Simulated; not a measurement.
# C₂H₂ with SiH₃F: superposition error and deformation, part 3 of 3

Gaussian basis.

**25. B97M-V/def2-TZVPPD**

The inputs:

free-a/in.yaml

```yaml
crystal:
  periodic: [false, false, false]
  atoms:
    - {symbol: C, position_ang: [0.198353, -0.729460, -1.782160]}
    - {symbol: C, position_ang: [0.169966, 0.317396, -2.361923]}
    - {symbol: H, position_ang: [0.223590, -1.660572, -1.266361]}
    - {symbol: H, position_ang: [0.144722, 1.248540, -2.877671]}
basis:
  gaussian: {orbitals: "def2-TZVPPD.json"}
hamiltonian: {xc: {name: B97M-V}}
```

free-b/in.yaml

```yaml
crystal:
  periodic: [false, false, false]
  atoms:
    - {symbol: Si, position_ang: [-0.150939, 0.203900, 1.667245]}
    - {symbol: F, position_ang: [-0.007749, -1.343472, 1.286816]}
    - {symbol: H, position_ang: [1.061399, 0.913770, 1.196110]}
    - {symbol: H, position_ang: [-0.278879, 0.311862, 3.139520]}
    - {symbol: H, position_ang: [-1.360463, 0.738235, 0.998524]}
basis:
  gaussian: {orbitals: "def2-TZVPPD.json"}
hamiltonian: {xc: {name: B97M-V}}
```

Each run has its own folder and the same command.

On the command line:

```bash
$ dft run in.yaml --threads 4 --pin off --events-out ev --progress --plain --max-ram 9574MiB
```

free-a printed (excerpt; [...] marks lines left out):

```text
Functional definition: B97M-V
  name "B97M-V"
  cite "Mardirossian & Head-Gordon, J. Chem. Phys. 142, 074111 (2015) doi:10.1063/1.4907719"
  cite "Becke, J. Chem. Phys. 107, 8554 (1997) doi:10.1063/1.475007"
  cite "Vydrov & Van Voorhis, J. Chem. Phys. 133, 244103 (2010) doi:10.1063/1.3521275"
  # Of w^i u^j: cxij and so on, Table III.
[...]
  gx(w, u) = cx00 + cx01*u + cx02*u^2 + (cx10 + cx11*u)*w
[...]
  gos(w, u) = cos00 + cos01*u + cos03*u^3 + cos10*w + cos32*w^3*u^2
[...]
      + integral(e_c_pw_mod_opposite_spin*gos(b97_w_opposite, b97_u_opposite)) + vv10(b, c)
466 factors; their error is unknown
[...]
mean field -2105.06365189 eV, -77.3596623435 hartree, gradient 2.5e-5 eV, S^2 0.000000; 0 other end points of the search recorded, 0 dependent functions left out
reference -2105.06369160 eV, -77.3596638028 hartree; 7, 7 occupied and 101, 101 virtual orbitals, 466 factors
Total energy: -2105.06369160 eV, -77.3596638028 hartree
```

Log of free-b (excerpt; [...] marks lines left out):

```text
[... 5 set-up lines as earlier in the session ...]
  # Of w^i u^j: cxij and so on, Table III.
[...]
  gx(w, u) = cx00 + cx01*u + cx02*u^2 + (cx10 + cx11*u)*w
[...]
  gos(w, u) = cos00 + cos01*u + cos03*u^3 + cos10*w + cos32*w^3*u^2
[...]
      + integral(e_c_pw_mod_opposite_spin*gos(b97_w_opposite, b97_u_opposite)) + vv10(b, c)
679 factors; their error is unknown
[...]
mean field -10643.22186621 eV, -391.1311893483 hartree, gradient 7.1e-5 eV, S^2 0.000000; 0 other end points of the search recorded, 0 dependent functions left out
reference -10643.22192831 eV, -391.1311916304 hartree; 13, 13 occupied and 126, 126 virtual orbitals, 679 factors
Total energy: -10643.22192831 eV, -391.1311916304 hartree
```

Wall times: 1 s (free-a), 2.1 s (free-b) on 4 threads of Arm Neoverse V1, shared host.

**26. HSE06-D4/def2-TZVPPD**

Each input of step 25 (free-a, free-b) changes in the same lines:

```diff
-hamiltonian: {xc: {name: B97M-V}}
+hamiltonian: {xc: hse06, dispersion: d4}
```

The same command starts each run, in its folder.

On the command line:

```bash
$ dft run in.yaml --threads 4 --pin off --events-out ev --progress --plain --max-ram 9574MiB
```

Log of free-a (excerpt; [...] marks lines left out):

```text
[... 6 set-up lines as earlier in the session ...]
[...]
466 factors; their error is unknown
48 factors; integrals over basis functions are off by at most 8.8e-5 eV
[...]
mean field -2102.14718523 eV, -77.2524841708 hartree, gradient 7.4e-6 eV, S^2 0.000000; 0 other end points of the search recorded, 0 dependent functions left out
reference -2102.14721270 eV, -77.2524851801 hartree; 7, 7 occupied and 101, 101 virtual orbitals, 466 factors
Total energy: -2102.16925129 eV, -77.2532950835 hartree
```

Output in free-b (excerpt; [...] marks lines left out):

```text
[... 6 set-up lines as earlier in the session ...]
[...]
696 factors; their error is unknown
66 factors; integrals over basis functions are off by at most 3.7e-6 eV
[...]
mean field -10639.88692110 eV, -391.0086323761 hartree, gradient 8.7e-5 eV, S^2 0.000000; 0 other end points of the search recorded, 0 dependent functions left out
reference -10639.88696349 eV, -391.0086339337 hartree; 13, 13 occupied and 126, 126 virtual orbitals, 696 factors
Total energy: -10639.92232799 eV, -391.0099335554 hartree
```

They took 0.45 s (free-a), 0.8 s (free-b) on 4 threads of Arm Neoverse V1, shared host.

**27. CCSD(T)/def2-TZVPPD**

Each input of step 26 (free-a, free-b) changes in the same lines:

```diff
-hamiltonian: {xc: hse06, dispersion: d4}
+correlation: {method: ccsd_t}
```

One command serves all of them, each in its own folder.

On the command line:

```bash
$ dft run in.yaml --threads 4 --pin off --events-out ev --progress --plain --max-ram 9574MiB
```

free-a printed (excerpt; [...] marks lines left out):

```text
[... 4 set-up lines as earlier in the session ...]
[...]
630 factors; integrals over basis functions are off by at most 7.3e-4 eV
[...]
mean field -2091.26096219 eV, -76.8524228529 hartree, gradient 1.7e-6 eV, S^2 0.000000; 0 other end points of the search recorded, 0 dependent functions left out
2 core orbitals not correlated: weight in the atoms' cores, before any rotation towards them, 1.000 or more for the frozen orbitals, at most 0.000 for the correlated occupied ones
reference -2091.26096219 eV, -76.8524228529 hartree; 5, 5 occupied and 101, 101 virtual orbitals, 630 factors
second order -8.40277210 eV of doubles, -0.00000000 eV of singles
cycle   1  -8.41673455 eV  change   -1.4e-2 eV  update   7.1e-2
[...]
cycle   9  -8.73853964 eV  change    1.7e-6 eV  update   3.1e-6
perturbative correction -0.44269851 eV, -0.0162688701 hartree
Total energy: -2100.44220034 eV, -77.1898271316 hartree
```

Output in free-b (excerpt; [...] marks lines left out):

```text
[... 4 set-up lines as earlier in the session ...]
[...]
796 factors; integrals over basis functions are off by at most 1.7e-3 eV
[...]
mean field -10618.77262591 eV, -390.2326963396 hartree, gradient 1.5e-6 eV, S^2 0.000000; 0 other end points of the search recorded, 0 dependent functions left out
6 core orbitals not correlated: weight in the atoms' cores, before any rotation towards them, 1.000 or more for the frozen orbitals, at most 0.000 for the correlated occupied ones
reference -10618.77262591 eV, -390.2326963396 hartree; 7, 7 occupied and 126, 126 virtual orbitals, 796 factors
second order -10.47650309 eV of doubles, -0.00000000 eV of singles
cycle   1  -10.73963821 eV  change   -2.6e-1 eV  update   7.2e-2
[...]
cycle   9  -11.06912755 eV  change   -3.5e-6 eV  update   6.5e-6
perturbative correction -0.29294971 eV, -0.0107657034 hartree
Total energy: -10630.13470317 eV, -390.6502449773 hartree
```

Wall times: 0.8 s (free-a), 2.1 s (free-b) on 4 threads of Arm Neoverse V1, shared host; peak memory 0.55 GiB.

**28. The split**

```csv
method,interaction with counterpoise (kcal/mol),without,superposition error,deformation,binding energy
PBE-D4,-2.12,-2.21,0.09,-0.04,-2.16
revPBE-D4,-1.90,-2.01,0.11,-0.06,-1.96
BLYP-D4,-1.85,-1.95,0.10,-0.06,-1.91
r2SCAN-D4,-2.03,-2.10,0.07,0.03,-2.00
B97M-V,-1.96,-2.05,0.10,0.08,-1.88
PBE0-D4,-2.13,-2.20,0.07,0.04,-2.09
B3LYP-D4,-2.06,-2.14,0.08,0.01,-2.05
HSE06-D4,-2.11,-2.18,0.07,0.04,-2.08
wB97X-V,-2.00,-2.07,0.07,0.02,-1.99
wB97M-V,-1.99,-2.07,0.09,0.01,-1.97
B2PLYP,-0.94,-1.11,0.17,0.01,-0.92
Hartree-Fock,-0.27,-0.34,0.07,0.16,-0.12
MP2,-1.65,-2.06,0.41,0.00,-1.65
CCSD,-1.42,-1.79,0.37,0.03,-1.38
CCSD(T),-1.62,-2.03,0.41,0.01,-1.61
```

**29. Outcome**

What follows sums up all 3 parts.

```
            quantity           value
interaction, CCSD(T)  -1.62 kcal/mol
 superposition error   0.41 kcal/mol
         deformation   0.01 kcal/mol
      binding energy  -1.61 kcal/mol
```

What this shows: In this basis the superposition error is 0.41 kcal/mol for CCSD(T) and 0.09 kcal/mol on average for the plain functionals: correlated methods borrow far more, since they need many more functions to converge. Deformation takes back 1 % of the interaction. The free shapes are PBE0-D4 minima, so other methods can show a small negative deformation energy.
